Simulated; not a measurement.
# Rb2HfTe3: a trial structure relaxed, part 2 of 3

Where does this trial cell of Rb2HfTe3 go when cell and atoms are let free?

DFT PBE, scalar-relativistic, plane waves, PAW. Earlier steps stand in the parts before.

## (3) A loose first relaxation

Contents of input.yaml:

```yaml
crystal:
  lattice:
    - [7.52841769, 0.0, 0.0]
    - [-3.76420884, 6.51980097, 0.0]
    - [0.0, 0.0, 4.11373382]
  atoms:
    - { symbol: Rb, position: [0.66666667, 0.33333333, 0.0] }
    - { symbol: Rb, position: [0.33333333, 0.66666667, 0.0] }
    - { symbol: Hf, position: [0.0, 0.0, 0.0] }
    - { symbol: Te, position: [0.0, 0.5, 0.5] }
    - { symbol: Te, position: [0.5, 0.0, 0.5] }
    - { symbol: Te, position: [0.5, 0.5, 0.5] }
basis:
  ecutwfc: 420
kpoints:
  mp_grid: { grid: [3, 3, 4] }
hamiltonian:
  xc: pbe
scf:
  occupations: { method: gaussian, width: 0.1 }
  lower_state_search: "off"
output:
  forces: true
  stress: true
  eigenvalues: true
relax:
  adjacent_minimum: "off"
  f_tol: 0.04
  max_steps: 70
  cell: { stress_tol: 0.4 }
```

Run with:

```
dft run input.yaml --threads 1 --pin off --max-ram 2048MiB --backend cpu --events-out ev --progress --plain --runs-dir out
```

The log of the run:

```text
Warning: RAYON_NUM_THREADS=1 ignored (pool sized by the plan → 1); use --threads N
Engine: dft, x86_64-unknown-linux-gnu
Pseudopotentials: kind: paw
Pseudopotential: Rb, paw, valence charge 9, recommended cutoff 420 eV (normal), Rb.paw
Pseudopotential: Hf, paw, valence charge 26, recommended cutoff 420 eV (normal), Hf.paw
Pseudopotential: Te, paw, valence charge 16, recommended cutoff 420 eV (normal), Te.paw
Functional definition: PBE
  parameter kappa = 0.804
  parameter beta = 0.06672455060314922
  exchange = pbe_x(kappa = kappa, mu = beta*pi^2/3)
  correlation = pbe_c(beta = beta)
Crystal: 6 atoms, lattice volume = 201.918 Å³
Basis set: ecut = 420 eV, 3925 PW (Γ), exchange–correlation on 108×108×60 points (8 copies of the dense FFT grid, shifted against one another)
Bands: 56, of which v1, the nominal top of the filled ones, is band 46 counted from 1 (45 counted from 0)
Symmetry: 24 space group operations
Space group: P6/mmm (ITA 191), of the structure as read, at distance tolerance 5.9e-5 Å
k-points: 9 of 36
Non-local potential: Rb, projectors of the file, l = 0: 3, l = 1: 2, l = 2: 2
Non-local potential: Hf, projectors of the file, l = 0: 3, l = 1: 2, l = 2: 2, l = 3: 3
Non-local potential: Te, projectors of the file, l = 0: 2, l = 1: 2, l = 2: 2, l = 3: 2
PAW form: soft (Blöchl's): semilocal exchange-correlation on the pseudo side does not see the compensation charge
PAW one-centre angular grid: Rb, 110 points (default); XC on 64 Gauss nodes
PAW one-centre angular grid: Hf, 590 points (default); XC on 64 Gauss nodes
PAW one-centre angular grid: Te, 590 points (default); XC on 64 Gauss nodes
Initial density: superposition of atomic densities (neutral atoms: chi_scale 0, normalization atom), corrected by the library's trained network
Initial wavefunctions: pseudopotential atomic-orbital guess
Functional: x = pbe(κ = 0.804, μ = 0.2195149727645171), c = pbe(β = 0.06672455060314922)
SCF iter   1: F=—  HF=-43188.790357 eV  |F-HF|=—  |Δ(HF+E_count)|=         —  Δρ=1.11e-2  dr2=1.28e0  ethr=1.77e-3  ⟨swp⟩=9.3  Hψ=2055  notcnv=0
preconditioner: auto → Kerker (q_TF=auto, 2.393 Å⁻¹)  [metal: Δε(μ)=0.069 eV  Ē_g=10.299 eV  σ=0.100 eV  W_gap=0.37  n_scr=44 (ndim 8)  ℏωp=18.5 eV  f_vac=0.000  D(μ)=7.28/eV (n_scr^D=68)]
SCF iter   2: F=—  HF=-43188.721481 eV  |F-HF|=—  |Δ(HF+E_count)|=   6.89e-2  Δρ=5.57e-3  dr2=3.11e-1  ethr=1.39e-3  ⟨swp⟩=1.0  Hψ=585  notcnv=0
SCF iter   3: F=—  HF=-43188.702242 eV  |F-HF|=—  |Δ(HF+E_count)|=   1.92e-2  Δρ=1.18e-3  dr2=4.01e-3  ethr=3.39e-4  ⟨swp⟩=1.3  Hψ=513  notcnv=0
SCF iter   4: F=—  HF=-43188.699802 eV  |F-HF|=—  |Δ(HF+E_count)|=   2.44e-3  Δρ=9.45e-4  dr2=3.31e-3  ethr=4.35e-6  ⟨swp⟩=2.7  Hψ=923  notcnv=0
SCF iter   5: F=—  HF=-43188.699744 eV  |F-HF|=—  |Δ(HF+E_count)|=   5.79e-5  Δρ=4.02e-4  dr2=7.67e-4  ethr=3.60e-6  ⟨swp⟩=2.0  Hψ=597  notcnv=0
SCF iter   6: F=—  HF=-43188.699713 eV  |F-HF|=—  |Δ(HF+E_count)|=   3.11e-5  Δρ=1.25e-4  dr2=5.43e-5  ethr=8.34e-7  ⟨swp⟩=2.0  Hψ=545  notcnv=0
SCF iter   7: F=—  HF=-43188.699550 eV  |F-HF|=—  |Δ(HF+E_count)|=   1.63e-4  Δρ=4.06e-5  dr2=6.71e-6  ethr=5.90e-8  ⟨swp⟩=2.0  Hψ=606  notcnv=0  defer=3
SCF iter   8: F=—  HF=-43188.699550 eV  |F-HF|=—  |Δ(HF+E_count)|=   4.26e-7  Δρ=1.02e-5  dr2=2.37e-7  ethr=7.30e-9  ⟨swp⟩=2.0  Hψ=708  notcnv=0  defer=3
SCF iter   9: F=-43188.699550 eV  HF=-43188.699550 eV  |F-HF|=4.98e-8  |Δ(HF+E_count)|=   9.08e-8  Δρ=3.37e-6  dr2=8.42e-8  ethr=1.09e-10  ⟨swp⟩=11.9  Hψ=2393  notcnv=0
SCF 1 converged in 9 iterations: F = -43188.699550 eV  dr2 = 8.42e-8
relax step   1: F+E_penalty+E_count = -43188.69955006 eV  Δ(F+E_penalty+E_count) = +0.000e0 eV  max|allowed force component| = 4.048e-18 eV/Å  Δτ_max = 0.0000 Å  P = +9.937 GPa  Ω = 201.918 Å³  (9 SCF iters, dr2 threshold 1.00e-7 eV, accepted)
Crystal: 6 atoms, lattice volume = 217.717 Å³
Basis set: ecut = 420 eV, 4317 PW (Γ), exchange–correlation on 108×108×60 points (8 copies of the dense FFT grid, shifted against one another)
Initial density: handed on by an earlier stage of this run
Initial wavefunctions: those handed on with the density
iter 1 solved again at ethr=2.62e-4 eV; its pass at ethr=3.10e-3 eV (dr2=2.41e-1 eV) is discarded
SCF iter   1: F=—  HF=-43189.859627 eV  |F-HF|=—  |Δ(HF+E_count)|=         —  Δρ=6.08e-3  dr2=2.42e-1  ethr=2.62e-4  ⟨swp⟩=1.7  Hψ=2358  notcnv=0
preconditioner: auto → Kerker (q_TF=auto, 2.363 Å⁻¹)  [metal: Δε(μ)=0.031 eV  Ē_g=10.080 eV  σ=0.100 eV  W_gap=0.17  n_scr=44 (ndim 8)  ℏωp=17.8 eV  f_vac=0.000  D(μ)=5.20/eV (n_scr^D=32)]
SCF iter   2: F=—  HF=-43189.840451 eV  |F-HF|=—  |Δ(HF+E_count)|=   1.92e-2  Δρ=3.08e-3  dr2=6.04e-2  ethr=2.62e-4  ⟨swp⟩=1.0  Hψ=504  notcnv=0
SCF iter   3: F=—  HF=-43189.834919 eV  |F-HF|=—  |Δ(HF+E_count)|=   5.53e-3  Δρ=7.64e-4  dr2=2.80e-3  ethr=6.56e-5  ⟨swp⟩=2.0  Hψ=650  notcnv=0
SCF iter   4: F=—  HF=-43189.833585 eV  |F-HF|=—  |Δ(HF+E_count)|=   1.33e-3  Δρ=4.23e-4  dr2=9.34e-4  ethr=3.04e-6  ⟨swp⟩=2.0  Hψ=893  notcnv=0
SCF iter   5: F=—  HF=-43189.833611 eV  |F-HF|=—  |Δ(HF+E_count)|=   2.59e-5  Δρ=1.67e-4  dr2=1.07e-4  ethr=1.02e-6  ⟨swp⟩=2.0  Hψ=707  notcnv=0
SCF iter   6: F=—  HF=-43189.833437 eV  |F-HF|=—  |Δ(HF+E_count)|=   1.74e-4  Δρ=5.04e-5  dr2=7.86e-6  ethr=1.16e-7  ⟨swp⟩=2.3  Hψ=914  notcnv=0
SCF iter   7: F=—  HF=-43189.833441 eV  |F-HF|=—  |Δ(HF+E_count)|=   4.48e-6  Δρ=1.38e-5  dr2=7.80e-7  ethr=8.54e-9  ⟨swp⟩=2.0  Hψ=779  notcnv=0
SCF iter   8: F=-43189.833442 eV  HF=-43189.833442 eV  |F-HF|=3.02e-8  |Δ(HF+E_count)|=   2.98e-7  Δρ=4.18e-6  dr2=5.90e-8  ethr=6.52e-10  ⟨swp⟩=7.3  Hψ=2232  notcnv=0
SCF 2 converged in 8 iterations: F = -43189.833442 eV  dr2 = 5.90e-8
relax step   2: F+E_penalty+E_count = -43189.83344171 eV  Δ(F+E_penalty+E_count) = -1.134e0 eV  max|allowed force component| = 1.600e-17 eV/Å  Δτ_max = 0.0000 Å  P = +6.155 GPa  Ω = 217.717 Å³  energy of the carried Pulay correction = -1.584e-3 eV  (8 SCF iters, dr2 threshold 6.00e-7 eV, accepted)
Crystal: 6 atoms, lattice volume = 229.528 Å³
Basis set: ecut = 420 eV, 4485 PW (Γ), exchange–correlation on 108×108×60 points (8 copies of the dense FFT grid, shifted against one another)
iter 1 solved again at ethr=8.24e-5 eV; its pass at ethr=3.10e-3 eV (dr2=7.59e-2 eV) is discarded
SCF iter   1: F=—  HF=-43190.610565 eV  |F-HF|=—  |Δ(HF+E_count)|=         —  Δρ=4.15e-3  dr2=7.79e-2  ethr=8.24e-5  ⟨swp⟩=2.0  Hψ=2540  notcnv=0
preconditioner: auto → Kerker (q_TF=auto, 2.343 Å⁻¹)  [metal: Δε(μ)=0.142 eV  Ē_g=9.991 eV  σ=0.100 eV  W_gap=0.50  n_scr=44 (ndim 8)  ℏωp=17.3 eV  f_vac=0.000  D(μ)=5.36/eV (n_scr^D=32)]
SCF iter   2: F=—  HF=-43190.601652 eV  |F-HF|=—  |Δ(HF+E_count)|=   8.91e-3  Δρ=2.15e-3  dr2=2.02e-2  ethr=8.24e-5  ⟨swp⟩=1.0  Hψ=504  notcnv=0
SCF iter   3: F=—  HF=-43190.598050 eV  |F-HF|=—  |Δ(HF+E_count)|=   3.60e-3  Δρ=4.70e-4  dr2=1.24e-3  ethr=2.20e-5  ⟨swp⟩=2.1  Hψ=640  notcnv=0
SCF iter   4: F=—  HF=-43190.598059 eV  |F-HF|=—  |Δ(HF+E_count)|=   8.48e-6  Δρ=3.58e-4  dr2=5.99e-4  ethr=1.35e-6  ⟨swp⟩=2.3  Hψ=918  notcnv=0
SCF iter   5: F=—  HF=-43190.597712 eV  |F-HF|=—  |Δ(HF+E_count)|=   3.46e-4  Δρ=1.50e-4  dr2=7.00e-5  ethr=6.52e-7  ⟨swp⟩=2.0  Hψ=859  notcnv=0
SCF iter   6: F=—  HF=-43190.597692 eV  |F-HF|=—  |Δ(HF+E_count)|=   2.04e-5  Δρ=6.45e-5  dr2=1.40e-5  ethr=7.60e-8  ⟨swp⟩=2.0  Hψ=909  notcnv=0
SCF iter   7: F=-43190.597700 eV  HF=-43190.597700 eV  |F-HF|=2.22e-8  |Δ(HF+E_count)|=   7.82e-6  Δρ=1.30e-5  dr2=5.57e-7  ethr=6.52e-10  ⟨swp⟩=6.2  Hψ=2703  notcnv=0
SCF 3 converged in 7 iterations: F = -43190.597700 eV  dr2 = 5.57e-7
relax step   3: F+E_penalty+E_count = -43190.59769998 eV  Δ(F+E_penalty+E_count) = -7.643e-1 eV  max|allowed force component| = 1.369e-17 eV/Å  Δτ_max = 0.0000 Å  P = +3.868 GPa  Ω = 229.528 Å³  energy of the carried Pulay correction = -2.692e-3 eV  (7 SCF iters, dr2 threshold 6.00e-7 eV, accepted)
[... from here on, the SCF cycles and remarks between the steps are left out ...]
relax step   4: F+E_penalty+E_count = -43191.15763552 eV  Δ(F+E_penalty+E_count) = -5.599e-1 eV  max|allowed force component| = 3.469e-18 eV/Å  Δτ_max = 0.0000 Å  P = +2.258 GPa  Ω = 238.699 Å³  energy of the carried Pulay correction = -3.511e-3 eV  (7 SCF iters, dr2 threshold 6.00e-7 eV, accepted)
relax step   5: F+E_penalty+E_count = -43191.57940301 eV  Δ(F+E_penalty+E_count) = -4.218e-1 eV  max|allowed force component| = 2.409e-19 eV/Å  Δτ_max = 0.0000 Å  P = +0.990 GPa  Ω = 244.756 Å³  energy of the carried Pulay correction = -4.034e-3 eV  (7 SCF iters, dr2 threshold 6.00e-7 eV, accepted)
relax step   6: F+E_penalty+E_count = -43191.89638353 eV  Δ(F+E_penalty+E_count) = -3.170e-1 eV  max|allowed force component| = 3.373e-18 eV/Å  Δτ_max = 0.0000 Å  P = -0.015 GPa  Ω = 246.348 Å³  energy of the carried Pulay correction = -4.168e-3 eV  (8 SCF iters, dr2 threshold 6.00e-7 eV, accepted)
relax step   7: F+E_penalty+E_count = -43192.11920620 eV  Δ(F+E_penalty+E_count) = -2.228e-1 eV  max|allowed force component| = 1.927e-18 eV/Å  Δτ_max = 0.0000 Å  P = -0.821 GPa  Ω = 241.287 Å³  energy of the carried Pulay correction = -3.733e-3 eV  (9 SCF iters, dr2 threshold 6.00e-7 eV, accepted)
relax step   8: F+E_penalty+E_count = -43192.18417951 eV  Δ(F+E_penalty+E_count) = -6.497e-2 eV  max|allowed force component| = 1.272e-17 eV/Å  Δτ_max = 0.0000 Å  P = -0.790 GPa  Ω = 229.435 Å³  energy of the carried Pulay correction = -2.678e-3 eV  (9 SCF iters, dr2 threshold 6.00e-7 eV, accepted)
relax step   9: F+E_penalty+E_count = -43192.19431173 eV  Δ(F+E_penalty+E_count) = -1.013e-2 eV  max|allowed force component| = 5.782e-18 eV/Å  Δτ_max = 0.0000 Å  P = +0.579 GPa  Ω = 223.250 Å³  energy of the carried Pulay correction = -2.105e-3 eV  (6 SCF iters, dr2 threshold 6.00e-7 eV, accepted)
relax step  10: F+E_penalty+E_count = -43192.20138004 eV  Δ(F+E_penalty+E_count) = -7.068e-3 eV  max|allowed force component| = 2.313e-18 eV/Å  Δτ_max = 0.0000 Å  P = -0.003 GPa  Ω = 226.414 Å³  energy of the carried Pulay correction = -2.400e-3 eV  (6 SCF iters, dr2 threshold 6.00e-7 eV, accepted)
relax step  11: F+E_penalty+E_count = -43192.45226377 eV  Δ(F+E_penalty+E_count) = -2.509e-1 eV  max|allowed force component| = 6.939e-18 eV/Å  Δτ_max = 0.0000 Å  P = +1.459 GPa  Ω = 226.414 Å³  stress off target by 3.99e0 GPa  SCF on the basis re-selected at this cell (its energy is not comparable with the rows above)  (9 SCF iters)
relax step  12: F+E_penalty+E_count = -43192.58310464 eV  Δ(F+E_penalty+E_count) = -1.308e-1 eV  max|allowed force component| = 1.388e-17 eV/Å  Δτ_max = 0.0000 Å  P = +0.932 GPa  Ω = 228.770 Å³  energy of the carried Pulay correction = -1.946e-4 eV  (8 SCF iters, dr2 threshold 6.00e-7 eV, accepted)
relax step  13: F+E_penalty+E_count = -43192.63440363 eV  Δ(F+E_penalty+E_count) = -5.130e-2 eV  max|allowed force component| = 6.939e-18 eV/Å  Δτ_max = 0.0000 Å  P = +0.107 GPa  Ω = 236.038 Å³  energy of the carried Pulay correction = -8.602e-4 eV  (7 SCF iters, dr2 threshold 6.00e-7 eV, accepted)
Basis set: ecut = 420 eV, 4555 PW (Γ), exchange–correlation on 96×96×80 points (8 copies of the dense FFT grid, shifted against one another)
iter 1 solved again at ethr=8.78e-7 eV; its pass at ethr=3.10e-3 eV (dr2=8.08e-4 eV) is discarded
SCF iter   1: F=—  HF=-43192.634048 eV  |F-HF|=—  |Δ(HF+E_count)|=         —  Δρ=1.86e-4  dr2=2.81e-6  ethr=8.78e-7  ⟨swp⟩=3.3  Hψ=3177  notcnv=0
preconditioner: auto → LDOS  [insulator: Δε(μ)=0.153 eV  Ē_g=10.188 eV  σ=0.100 eV  W_gap=0.51  n_scr=46 (ndim 8)  ℏωp=17.1 eV  f_vac=0.025  D(μ)=6.80/eV (n_scr^D=46)  ε∞_Penn≈3.8  β→1.0]
SCF iter   2: F=—  HF=-43192.635250 eV  |F-HF|=—  |Δ(HF+E_count)|=   1.20e-3  Δρ=1.75e-5  dr2=1.73e-6  ethr=3.06e-9  ⟨swp⟩=2.9  Hψ=975  notcnv=0
SCF iter   3: F=—  HF=-43192.635249 eV  |F-HF|=—  |Δ(HF+E_count)|=   9.09e-7  Δρ=1.69e-5  dr2=2.76e-6  ethr=1.88e-9  ⟨swp⟩=2.1  Hψ=920  notcnv=0
SCF iter   4: F=—  HF=-43192.635250 eV  |F-HF|=—  |Δ(HF+E_count)|=   6.13e-7  Δρ=4.64e-6  dr2=4.02e-8  ethr=1.88e-9  ⟨swp⟩=1.0  Hψ=504  notcnv=0
SCF iter   5: F=—  HF=-43192.635250 eV  |F-HF|=—  |Δ(HF+E_count)|=   2.09e-8  Δρ=1.80e-6  dr2=1.33e-8  ethr=4.37e-11  ⟨swp⟩=2.0  Hψ=923  notcnv=0
SCF iter   6: F=—  HF=-43192.635250 eV  |F-HF|=—  |Δ(HF+E_count)|=   4.04e-9  Δρ=1.05e-6  dr2=8.01e-9  ethr=1.45e-11  ⟨swp⟩=2.0  Hψ=717  notcnv=0
SCF iter   7: F=-43192.635250 eV  HF=-43192.635250 eV  |F-HF|=1.96e-9  |Δ(HF+E_count)|=  6.26e-10  Δρ=5.20e-7  dr2=2.28e-9  ethr=4.17e-12  ⟨swp⟩=4.0  Hψ=1689  notcnv=0
SCF 14 converged in 7 iterations: F = -43192.635250 eV  dr2 = 2.28e-9
relax step  14: F+E_penalty+E_count = -43192.63524975 eV  Δ(F+E_penalty+E_count) = -8.461e-4 eV  max|allowed force component| = 8.095e-18 eV/Å  Δτ_max = 0.0000 Å  P = +0.107 GPa  Ω = 236.038 Å³  stress off target by 2.69e-1 GPa  SCF on the basis re-selected at this cell (its energy is not comparable with the rows above)  (7 SCF iters)
basis re-selected at this cell: Δ(F+E_penalty+E_count) = -8.461e-4 eV, ΔP = -0.001 GPa vs the last step (what re-selecting the basis moved, of the pressure what is left beyond the Pulay correction that the steps carried, after the strain that the cell walked since its last selection, with what the two solves' SCF thresholds leave and, on support functions, any second-order correction that the steps lacked; it is no measure of the basis error at this ecutwfc). The dense FFT grid was sized anew with the basis: this SCF ran on 48×48×40 points, the steps before it on 48×48×36, so part of this shift can come from that change (see relax.cell in the input reference). This SCF's stress stands 2.69e-1 GPa from its target on what of the cell is left free (relax.cell.stress_tol is 4.00e-1 GPa) and its largest allowed force component is 8.10e-18 eV/Å (relax.f_tol is 4.00e-2 eV/Å): within both
SCF converged after 7 iterations
Free energy (F): -43192.635250 eV
Harris-Foulkes:  -43192.635250 eV  (|F-HF|=1.96e-9)
Internal energy: -43192.601268 eV  (E = F + TS)
E sigma→0 (E₀):  -43192.618259 eV
Entropy (-TS):   -0.033982 eV (-5.664 meV/atom)
Fermi energy:    6.939409 eV
--- Per-component energies (eV) ---
  E_band       = -1315.515322
  E_kinetic    = 1344.569375
  E_local      = -12657.902756  (includes V_loc(G=0)·N_el)
  E_nonlocal   = -1828.636976
  E_hartree    = 6232.342636
  E_xc         = -929.859881
  E_vxc        = -846.225876  (∫ρ·V_xc dr)
  E_paw        = -26150.086666  (= ΣΔE_a)
  E_vpaw       = 207.998744  (= ΣTr[D̂ρ^β])
  E_aug_tail   = -0.000569  (compensation charges beyond the density's cutoff)
  E_ewald      = -9203.026430
  E_smearing   = -0.033982  (= −TS)
  E_closure    = 0.000000  (closes the sum)
  Σ components = -43192.635250   (vs F -43192.635250, Δ=0.00e0)
--- Forces (eV/Å), atoms counted from 1 ---
  atom   1  Rb     0.00000000    -0.00000000     0.00000000
  atom   2  Rb    -0.00000000     0.00000000     0.00000000
  atom   3  Hf     0.00000000     0.00000000     0.00000000
  atom   4  Te    -0.00000000     0.00000000     0.00000000
  atom   5  Te     0.00000000    -0.00000000     0.00000000
  atom   6  Te     0.00000000    -0.00000000     0.00000000
  max |Σ_I F_I| component: 3.14e-29 eV/Å
--- Stress (GPa, compression-positive) ---
        0.025365      -0.000000      -0.000000
       -0.000000       0.025365      -0.000000
       -0.000000      -0.000000       0.268903
  P = ⅓ Tr σ = 0.1065 GPa (1.065 kbar)
--- Band table (eV; the first three rows and the last of 9) ---
  k-point 0: bands = ["-57.6808", "-29.5096", "-29.5048", "-29.5048", "-29.4903", "-29.4903", "-29.4781", "-29.4097", "-29.4022", "-29.4022", "-29.3595", "-29.3595", "-29.3567", "-29.3435", "-29.3350", "-29.3350", "-26.3021", "-26.1402", "-26.1402", "-19.8119", "-19.7650", "-7.6470", "-7.6470", "-7.6461", "-7.6461", "-7.6453", "-7.6251", "-7.6250", "-4.4241", "-4.3555", "-4.3555", "-4.0907", "-3.9088", "-3.8903", "-3.8903", "-2.4954", "-2.4954", "2.4987", "4.1338", "4.1338", "4.6650", "5.0318", "5.6601", "5.6601", "6.7913", "7.0447", "7.0447", "7.1318", "7.1318", "8.1879", "8.6551", "8.6551", "10.0142", "10.0142", "11.0493", "11.1868"]
  k-point 1: bands = ["-57.6808", "-29.5096", "-29.5048", "-29.5048", "-29.4903", "-29.4903", "-29.4781", "-29.4097", "-29.4022", "-29.4022", "-29.3595", "-29.3595", "-29.3567", "-29.3434", "-29.3350", "-29.3350", "-26.3022", "-26.1402", "-26.1402", "-19.8115", "-19.7645", "-7.6470", "-7.6470", "-7.6461", "-7.6461", "-7.6453", "-7.6251", "-7.6250", "-4.9184", "-4.2907", "-4.2907", "-3.9555", "-3.8856", "-3.8856", "-3.4460", "-2.6155", "-2.6155", "2.7374", "3.8299", "4.0770", "4.0770", "5.6992", "5.7759", "5.7759", "6.9794", "7.2245", "7.2245", "7.2615", "7.2615", "8.2094", "8.5539", "8.5539", "9.4677", "9.4677", "9.5910", "11.6395"]
  k-point 2: bands = ["-57.6808", "-29.5096", "-29.5048", "-29.5048", "-29.4903", "-29.4903", "-29.4781", "-29.4097", "-29.4022", "-29.4022", "-29.3595", "-29.3595", "-29.3567", "-29.3434", "-29.3350", "-29.3350", "-26.3022", "-26.1402", "-26.1402", "-19.8110", "-19.7639", "-7.6470", "-7.6470", "-7.6461", "-7.6461", "-7.6454", "-7.6251", "-7.6250", "-5.1499", "-4.2170", "-4.2170", "-4.0007", "-3.8809", "-3.8809", "-3.0486", "-2.7430", "-2.7430", "2.9962", "3.3103", "4.0225", "4.0225", "5.8775", "5.8775", "6.1921", "7.2322", "7.4225", "7.4225", "7.4430", "7.4430", "8.2313", "8.4228", "8.5568", "8.5568", "8.9118", "8.9118", "10.7209"]
  k-point 8: bands = ["-57.6808", "-29.5019", "-29.5019", "-29.5017", "-29.4930", "-29.4893", "-29.4893", "-29.4059", "-29.4059", "-29.4021", "-29.3596", "-29.3581", "-29.3581", "-29.3393", "-29.3393", "-29.3353", "-26.3022", "-26.1403", "-26.1403", "-19.7875", "-19.7875", "-7.6470", "-7.6470", "-7.6461", "-7.6461", "-7.6453", "-7.6252", "-7.6250", "-4.6208", "-4.6208", "-4.2735", "-4.0533", "-4.0533", "-3.8274", "-2.9531", "-2.9531", "-2.8046", "4.5316", "4.5316", "4.5744", "4.6723", "4.6723", "4.8775", "6.2855", "6.4870", "6.4870", "7.0246", "7.0246", "7.2955", "7.3235", "7.4586", "7.4586", "9.6639", "9.6639", "10.2792", "12.2635"]
--- Relaxed structure (12 steps of the walk, 12 accepted, 2 SCFs on fresh bases) ---
  F+E_penalty+E_count = -43192.63524975 eV   max|allowed force component| = 8.095e-18 eV/Å   (the final SCF, on the basis selected at the relaxed cell)
  cell:  # Å, volume = 236.0384 Å³
    - [6.89765666513354, -2.6448879903906037e-9, 1.6493241493629658e-26]
    - [-3.4488283302762297, 5.973545899911142, -3.725040639283492e-17]
    - [-1.4405023985643022e-33, -2.3503517555215063e-17, 5.728604131408412]
  atoms:
    - { symbol: Rb, position: [0.6666666666666666, 0.3333333333333333, 3.851859888774472e-34] }
    - { symbol: Rb, position: [0.3333333333333333, 0.6666666666666666, 0.0] }
    - { symbol: Hf, position: [2.130914715109355e-34, 1.3651856523358983e-34, 6.451572073736838e-37] }
    - { symbol: Te, position: [9.83650161002283e-19, 0.49999999999999994, 0.5] }
    - { symbol: Te, position: [0.49999999999999994, 5.1315849470745894e-26, 0.5] }
    - { symbol: Te, position: [0.5, 0.5, 0.5] }
```

It took 57 s on 1 thread of Intel Xeon 6975P-C (Granite Rapids), shared host; peak memory 0.56 GiB.

Relaxation path:

| step | energy from step 1 (eV/cell) | largest force component (eV/Å) | pressure (GPa) | volume (Å³) |
| --- | --- | --- | --- | --- |
| 1 | 0.0000 | 0.0000 | 9.94 | 201.92 |
| 2 | -1.1339 | 0.0000 | 6.15 | 217.72 |
| 3 | -1.8982 | 0.0000 | 3.87 | 229.53 |
| 4 | -2.4581 | 0.0000 | 2.26 | 238.70 |
| 5 | -2.8799 | 0.0000 | 0.99 | 244.76 |
| 6 | -3.1968 | 0.0000 | -0.01 | 246.35 |
| 7 | -3.4197 | 0.0000 | -0.82 | 241.29 |
| 8 | -3.4846 | 0.0000 | -0.79 | 229.43 |
| 9 | -3.4948 | 0.0000 | 0.58 | 223.25 |
| 10 | -3.5018 | 0.0000 | 0.00 | 226.41 |
| 11 | -3.7527 | 0.0000 | 1.46 | 226.41 |
| 12 | -3.8836 | 0.0000 | 0.93 | 228.77 |
| 13 | -3.9349 | 0.0000 | 0.11 | 236.04 |
| 14 | -3.9357 | 0.0000 | 0.11 | 236.04 |

Step 1 is the start. Steps 11, 14 each repeat the geometry before them on a plane-wave basis chosen anew, so the energy can jump there without any move.

|  | before | after | change |
| --- | --- | --- | --- |
| a (Å) | 7.528 | 6.898 | -8.4 % |
| b (Å) | 7.528 | 6.898 | -8.4 % |
| c (Å) | 4.114 | 5.729 | +39.3 % |
| volume (Å³/atom) | 33.65 | 39.34 | +16.9 % |
| shortest distance (Å) | 2.992 | 3.449 | +15.3 % |
| space group (0.01 Å) | P6/mmm | P6/mmm | same |

The run keeps the 24 symmetry operations of the start, so it could not have lowered the symmetry.

[end of part 2 of 3]
